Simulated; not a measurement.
The system is YN.

```xyz
2
Lattice="0.0000 2.4385 2.4385 2.4385 0.0000 2.4385 2.4385 2.4385 0.0000" Properties=species:S:1:pos:R:3 pbc="T T T"
Y     0.0000    0.0000    0.0000
N     2.4385    2.4385    2.4385
```

| Quantity | Value |
| --- | --- |
| Program | unnamed code |
| Task | relaxation of cell and atoms |
| Functional | LDA |
| Potentials or basis | built-in PAW |
| Cutoff | 420 eV (not typed: the program's choice for these potentials) |
| k mesh | 9 × 9 × 9 |
| Occupations | fermi-dirac, width 0.05 eV |
| Spin | no spin polarisation |

At the start: volume 14.50 Å³/atom.

Task: How do energy, volume and symmetry change on relaxing?

Result: It ends after 6 steps and the volume is 14.00 Å³/atom (-3.5 %); space group Fm-3m (No. 225, to 0.05 Å).

The path:
```csv
step,energy change (eV),largest force (eV/Å),volume (Å³)
1,0.0000,0.0000,29.00
2,-0.0212,0.0000,28.07
3,-0.0214,0.0000,28.01
4,-0.0194,0.0000,28.01
5,-0.0194,0.0000,28.00
6,-0.0193,0.0000,28.00
```

Final structure:
```xyz
2
Lattice="0.0000 2.4100 2.4100 2.4100 0.0000 2.4100 2.4100 2.4100 0.0000" Properties=species:S:1:pos:R:3 pbc="T T T"
Y     0.0000    0.0000    0.0000
N     2.4100    2.4100    2.4100
```

Caveat: the plane-wave basis is chosen anew once the cell has moved, so the energies of steps on either side of that aren't comparable; the pressure holds a Pulay correction of +0.4 GPa for the finite cutoff; the PAW data sets come from PBE, with cores solved anew for the run's functional, which leaves a small shift of forces and pressure.

Time and hardware: the LDA cell relaxation behind this (2 atoms in its input) took 3.1 s on 2 threads of Arm Neoverse V2, with a peak memory of 0.28 GiB. The command was `dft run input.yaml --threads 2 --pin off --max-ram 5632MiB --backend cpu --events-out ev --progress --plain --runs-dir out`. The host was shared with other jobs. The program was a development build.
